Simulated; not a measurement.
Debugging a Berry-phase polarisation of Na₂S, space group Fm-3m (Python API).

Script `berry.py`:
```python
"""Berry-phase polarisation of Na2S, and a Born charge from a small shift."""

import dft as az
import numpy as np


def main() -> None:
    lattice = az.Lattice.of(
        (0.0, 3.2735, 3.2735),
        (3.2735, 0.0, 3.2735),
        (3.2735, 3.2735, 0.0),
    )
    sites = [
        ("Na", (0.25, 0.25, 0.25)),
        ("Na", (0.75, 0.75, 0.75)),
        ("S", (0.0, 0.0, 0.0)),
    ]
    na2s = az.Crystal(lattice=lattice)
    for symbol, position in sites:
        na2s = na2s.atom(symbol, position)

    def berry(structure):
        return (
            structure.calculation()
            .functional(az.Functional.PBE)
            .basis(16 * az.Ha)
            .kpoints(mesh=(5, 5, 5))  # sampling of the Brillouin zone
            .charge(1)  # electrons removed from the neutral system
            .scf(max_iterations=100)
            .occupations("fixed")  # whole-number filling, right only where there is a gap
            .polarization()
            .run()
            .polarization()
        )


    vectors = np.array(na2s.lattice.vectors)
    shifted = na2s.move(1, to=np.array(na2s.sites[1].position) + 0.03 * np.linalg.inv(vectors)[2])
    before, after = berry(na2s), berry(shifted)
    for label, p in (("as typed", before), ("shifted", after)):
        print(label, "reduced polarisation:", [round(axis.reduced, 4) for axis in p.axes], "modulo", p.modulus)
    # take the change on the nearest branch, then turn it into a dipole per cell
    change = np.array([b.reduced - a.reduced for a, b in zip(before.axes, after.axes)])
    change -= before.modulus * np.round(change / before.modulus)
    dipole = change @ vectors
    print("dipole change (e A):", np.round(dipole, 4) + 0.0)
    print("column of the Born charge of", na2s.sites[1].symbol, "for a shift along z:", np.round(dipole / 0.03, 2) + 0.0)


if __name__ == "__main__":
    main()
```

```console
$ python berry.py
Traceback (most recent call last):
  File "berry.py", line 51, in <module>
    main()
    ~~~~^^
  File "berry.py", line 39, in main
    before, after = berry(na2s), berry(shifted)
                    ~~~~~^^^^^^
  File "berry.py", line 32, in berry
    .run()
     ~~~^^
  ...
dft.RefusalError: output.polarization with total_charge ≠ 0 — the dipole of a cell with a net charge moves with the choice of origin, so its polarisation is not defined as reported here; request it on a neutral cell
```
(Library frames cut from the traceback.)

Find the fault and give the corrected script.

The fault: the net charge is wrong for this system. The correction:

```diff
--- before
+++ after
@@ -27,3 +27,2 @@
             .kpoints(mesh=(5, 5, 5))  # sampling of the Brillouin zone
-            .charge(1)  # electrons removed from the neutral system
             .scf(max_iterations=100)
```

The mended script runs so:

Running `python berry.py` prints:
```text
as typed reduced polarisation: [9.0, 9.0, 9.0] modulo 1
shifted reduced polarisation: [9.0044, 9.0044, 8.9956] modulo 1
dipole change (e A): [0.    0.    0.029]
column of the Born charge of Na for a shift along z: [0.   0.   0.97]
```

The structure is a deposited one; some such entries were measured under pressure or heat, so a shift against it needn't be the functional's error alone. Polarisation is defined up to a quantum, so only the change along a continuous path has meaning. Finished in 15 s on 1 thread of Intel(R) Xeon(R) Processor @ 2.30GHz (shared host), peak memory 0.59 GiB.
